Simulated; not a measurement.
**Nb2C: a trial structure relaxed**

Aim: relax Nb2C from this start, structure listed in a database for this formula (Pnma, No. 62), and see where it ends.

Computed with an electronic-structure code (DFT PBE, scalar-relativistic, plane waves, PAW, unless a step's input says otherwise).

## 1. The starting structure

Symmetry: Pnma, No. 62, orthorhombic system. The conventional cell has a = 11.036 Å, b = 3.106 Å, c = 4.992 Å, α = 90.00°, β = 90.00°, γ = 90.00°. Nb (site symmetry m) is surrounded by 3 C at 2.19 to 2.26 Å. Nb (site symmetry m) has 3 C at 2.19 to 2.22 Å as nearest neighbours. C (site symmetry m) is surrounded by 6 Nb at 2.19 to 2.26 Å.

Coordinates:

```
CELL_PARAMETERS angstrom
11.03561 0.00000 0.00000
0.00000 3.10630 0.00000
0.00000 0.00000 4.99225
ATOMIC_POSITIONS crystal
Nb 0.29697 0.75000 0.73353
Nb 0.70303 0.25000 0.26647
Nb 0.54628 0.25000 0.75362
Nb 0.79697 0.75000 0.76647
Nb 0.04628 0.25000 0.74638
Nb 0.45372 0.75000 0.24638
Nb 0.95372 0.75000 0.25362
Nb 0.20303 0.25000 0.23353
C 0.37554 0.25000 0.98959
C 0.62446 0.75000 0.01041
C 0.87554 0.25000 0.51041
C 0.12446 0.75000 0.48959
```

## 2. Probe: one point at the start

Input file input.yaml:

```yaml
crystal:
  lattice:
    - [11.03561018, 0.0, 0.0]
    - [0.0, 3.10629662, 0.0]
    - [0.0, 0.0, 4.9922501]
  atoms:
    - { symbol: Nb, position: [0.29697368, 0.75, 0.73353342] }
    - { symbol: Nb, position: [0.70302632, 0.25, 0.26646658] }
    - { symbol: Nb, position: [0.5462847, 0.25, 0.75361555] }
    - { symbol: Nb, position: [0.79697368, 0.75, 0.76646658] }
    - { symbol: Nb, position: [0.0462847, 0.25, 0.74638445] }
    - { symbol: Nb, position: [0.4537153, 0.75, 0.24638445] }
    - { symbol: Nb, position: [0.9537153, 0.75, 0.25361555] }
    - { symbol: Nb, position: [0.20302632, 0.25, 0.23353342] }
    - { symbol: C, position: [0.37553962, 0.25, 0.98958535] }
    - { symbol: C, position: [0.62446038, 0.75, 0.01041465] }
    - { symbol: C, position: [0.87553962, 0.25, 0.51041465] }
    - { symbol: C, position: [0.12446038, 0.75, 0.48958535] }
basis:
  ecutwfc: 420
kpoints:
  mp_grid: { grid: [2, 6, 4] }
hamiltonian:
  xc: pbe
scf:
  occupations: { method: gaussian, width: 0.1 }
  lower_state_search: "off"
output:
  forces: true
  stress: true
  eigenvalues: true
```

Started as:

```sh
> dft run input.yaml --threads 1 --pin off --max-ram 2560MiB --backend cpu --events-out ev --progress --plain --runs-dir out
```

What it wrote, shortened:

```text
[...]
SCF converged after 7 iterations
Free energy (F): -37428.239506 eV
[...]
E sigma→0 (E₀):  -37428.228907 eV
Entropy (-TS):   -0.021199 eV (-1.767 meV/atom)
Fermi energy:    16.722752 eV
[...]
--- Forces (eV/Å), atoms counted from 1 ---
  atom   1  Nb    -0.11382181     0.00000000     0.15108908
  atom   2  Nb     0.11382181     0.00000000    -0.15108908
  atom   3  Nb    -0.17667533     0.00000000     0.28270666
  atom   4  Nb    -0.11382181     0.00000000    -0.15108908
  atom   5  Nb    -0.17667533     0.00000000    -0.28270666
  atom   6  Nb     0.17667533     0.00000000    -0.28270666
  atom   7  Nb     0.17667533     0.00000000     0.28270666
  atom   8  Nb     0.11382181     0.00000000     0.15108908
[...]
--- Stress (GPa, compression-positive) ---
       -3.534358       0.000000       0.000000
        0.000000      -1.801166       0.000000
        0.000000       0.000000      -2.519640
  P = ⅓ Tr σ = -2.6184 GPa (-26.184 kbar)
--- Band table (eV; the first three rows and the last of 24) ---
[...]
```

Run time: 15 s. Hardware: 1 thread of AMD EPYC 7R43 (Zen 3), shared host; peak memory 0.58 GiB.

The probe gives pressure -2.6 GPa, largest force 0.33 eV/Å, gap on this mesh none (metal). The gap decides the next run's mesh: 4×12×8 points.

(Continued in part 2 of 3.)
